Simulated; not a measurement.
# IrRh4: from a guess to a relaxed structure, part 3 of 4

Where does this trial cell of IrRh4 go when cell and atoms are let free?

DFT PBE, scalar-relativistic, plane waves, PAW. The steps go on from the part before.

## (4) Spin check on a coarse mesh

input.yaml

```yaml
crystal:
  lattice:
    - [2.7424354306, 0.0, 0.0]
    - [-1.3712177153, 2.3750187512, 0.0]
    - [0.0, 0.0, 21.828092946]
  atoms:
    - { symbol: Ir, position: [0.6666666667, 0.3333333333, 0.75], spin: 1.0 }
    - { symbol: Ir, position: [0.3333333333, 0.6666666667, 0.25], spin: 1.0 }
    - { symbol: Rh, position: [0.6666666667, 0.3333333333, 0.9503460125], spin: 1.0 }
    - { symbol: Rh, position: [0.6666666667, 0.3333333333, 0.1502909616], spin: 1.0 }
    - { symbol: Rh, position: [0.6666666667, 0.3333333333, 0.3497090384], spin: 1.0 }
    - { symbol: Rh, position: [0.6666666667, 0.3333333333, 0.5496539875], spin: 1.0 }
    - { symbol: Rh, position: [0.3333333333, 0.6666666667, 0.6502909616], spin: 1.0 }
    - { symbol: Rh, position: [0.3333333333, 0.6666666667, 0.8497090384], spin: 1.0 }
    - { symbol: Rh, position: [0.3333333333, 0.6666666667, 0.0496539875], spin: 1.0 }
    - { symbol: Rh, position: [0.3333333333, 0.6666666667, 0.4503460125], spin: 1.0 }
basis:
  ecutwfc: 420
kpoints:
  mp_grid: { grid: [6, 6, 1] }
hamiltonian:
  xc: pbe
scf:
  occupations: { method: gaussian, width: 0.1 }
  lower_state_search: "off"
output:
  forces: true
  stress: true
  eigenvalues: true
  populations: true
magnetization:
  spin_polarized: true
```

Started as:

```sh
> dft run input.yaml --threads 1 --pin off --max-ram 2560MiB --backend cpu --events-out ev --progress --plain --runs-dir out
```

Log (excerpt; [...] marks lines left out):

```text
[...]
SCF converged after 23 iterations
Magnetization: 0.0000 μB (85.0000 up, 85.0000 down)
Absolute magnetization: 0.0000 μB (∫|ρ↑−ρ↓|, with the PAW one-centre terms)
Spin contamination: 0.0000 ħ² per cell (⟨S²⟩ above its minimum at these occupations)
[...]
Free energy (F): -75093.215762 eV
[...]
E sigma→0 (E₀):  -75093.164364 eV
Entropy (-TS):   -0.102796 eV (-10.280 meV/atom)
Fermi energy:    22.300805 eV
[...]
--- Löwdin populations: 10 sites ---
  site symbol       q [e]    m [muB]
     0     Ir     16.7364    -0.0000
     1     Ir     16.7364    -0.0000
     2     Rh     16.9098     0.0000
     3     Rh     16.9324    -0.0000
     4     Rh     16.9324    -0.0000
     5     Rh     16.9098     0.0000
     6     Rh     16.9324    -0.0000
     7     Rh     16.9324    -0.0000
     8     Rh     16.9098     0.0000
     9     Rh     16.9098     0.0000
  spilling = 0.006814 (of n_electrons = 170.000000)
```

It took 33 s on 1 thread of Intel Xeon Platinum 8259CL at 2.50GHz (Skylake/Cascade Lake), shared host; peak memory 0.61 GiB.

Site by site:

```csv
atom,Löwdin electrons
Ir1,16.74
Ir2,16.74
Rh3,16.91
Rh4,16.93
Rh5,16.93
Rh6,16.91
Rh7,16.93
Rh8,16.93
Rh9,16.91
Rh10,16.91
```

The Löwdin counts miss 1.16 of the 170 electrons, which the atomic orbitals do not span, so they are no charges.

The same cell is solved with trial moments on Ir and Rh. The largest site moment that stays is 0.00 μB and the cell's total 0.00 μB. The workflow keeps spin only above 0.25 μB on a site, so the next run goes without spin.

(Part 3 of 4 ends here.)
